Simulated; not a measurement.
# ZnWO4: the cost of one run

Program: an electronic-structure code. Level of theory: DFT PBE, scalar-relativistic, plane waves, PAW. These are calculated values, not measurements.

1 further run of the same task is left out (set aside as unsound or not needed).

**1. The starting structure**

It takes space group P2/c (No. 13, monoclinic). Conventional cell: a = 4.733 Å, b = 5.825 Å, c = 4.957 Å, α = 90.00°, β = 90.92°, γ = 90.00°. Zn (site symmetry 2) has 6 O at 2.06 to 2.28 Å as nearest neighbours. W (site symmetry 2) has 6 O at 1.80 to 2.16 Å as nearest neighbours. O (site symmetry 1) has 2 W at 1.92 to 2.16 Å and 1 Zn at 2.06 Å as nearest neighbours. Around O (site symmetry 1) lie 1 W at 1.80 Å and 2 Zn at 2.08 to 2.28 Å.

As a file:

```cif
data_structure
_symmetry_space_group_name_H-M 'P2/c'
_symmetry_Int_Tables_number 13
_cell_length_a 4.7332
_cell_length_b 5.8253
_cell_length_c 4.9572
_cell_angle_alpha 90.000
_cell_angle_beta 90.918
_cell_angle_gamma 90.000
_cell_volume 136.67
loop_
_atom_site_label
_atom_site_type_symbol
_atom_site_symmetry_multiplicity
_atom_site_Wyckoff_symbol
_atom_site_fract_x
_atom_site_fract_y
_atom_site_fract_z
_atom_site_occupancy
Zn1 Zn 2 f 0.50000 0.68304 0.25000 1
W1 W 2 e 0.00000 0.18118 0.25000 1
O1 O 4 g 0.21501 0.10562 0.93768 1
O2 O 4 g 0.25529 0.37258 0.40347 1
```

This cell was relaxed beforehand with the same method: volume 11.39 Å³/atom, gap on the mesh 2.91 eV.

**2. Relaxing to 0.001 eV/Å**

The response runs start from a cell at rest, found with their own mesh and filling of the bands.

The input, input.yaml:

```yaml
crystal:
  lattice:
    - [4.7332305741, 0.0, -0.0124335177]
    - [0.0, 5.8252882831, 0.0]
    - [-0.0664417844, 0.0, 4.9567740802]
  atoms:
    - { symbol: Zn, position: [0.5, 0.6830443238, 0.25] }
    - { symbol: Zn, position: [0.5, 0.3169556762, 0.75] }
    - { symbol: W, position: [0.0, 0.1811811899, 0.25] }
    - { symbol: W, position: [0.0, 0.8188188101, 0.75] }
    - { symbol: O, position: [0.2150101086, 0.1056158009, 0.9376771455] }
    - { symbol: O, position: [0.7849898914, 0.1056158009, 0.5623228545] }
    - { symbol: O, position: [0.7849898914, 0.8943841991, 0.0623228545] }
    - { symbol: O, position: [0.2150101086, 0.8943841991, 0.4376771455] }
    - { symbol: O, position: [0.2552882996, 0.3725774273, 0.4034747267] }
    - { symbol: O, position: [0.7447117004, 0.3725774273, 0.0965252733] }
    - { symbol: O, position: [0.7447117004, 0.6274225727, 0.5965252733] }
    - { symbol: O, position: [0.2552882996, 0.6274225727, 0.9034747267] }
basis:
  ecutwfc: 420
kpoints:
  mp_grid: { grid: [6, 4, 6] }
hamiltonian:
  xc: pbe
scf:
  occupations: { method: fixed }
output:
  forces: true
  stress: true
  eigenvalues: true
relax:
  adjacent_minimum: "off"
  f_tol: 0.001
  max_steps: 60
  cell: { stress_tol: 0.01 }
```

Command:

```sh
$ dft run input.yaml --threads 8 --pin off --max-ram 22528MiB --backend cpu --events-out ev --progress --plain --runs-dir out
```

**Question.** How long does this run take on 8 threads of AMD EPYC 9R45 (Zen 5), shared host, and how much memory does it need?

About 3.9 s, with a peak of 0.98 GiB.
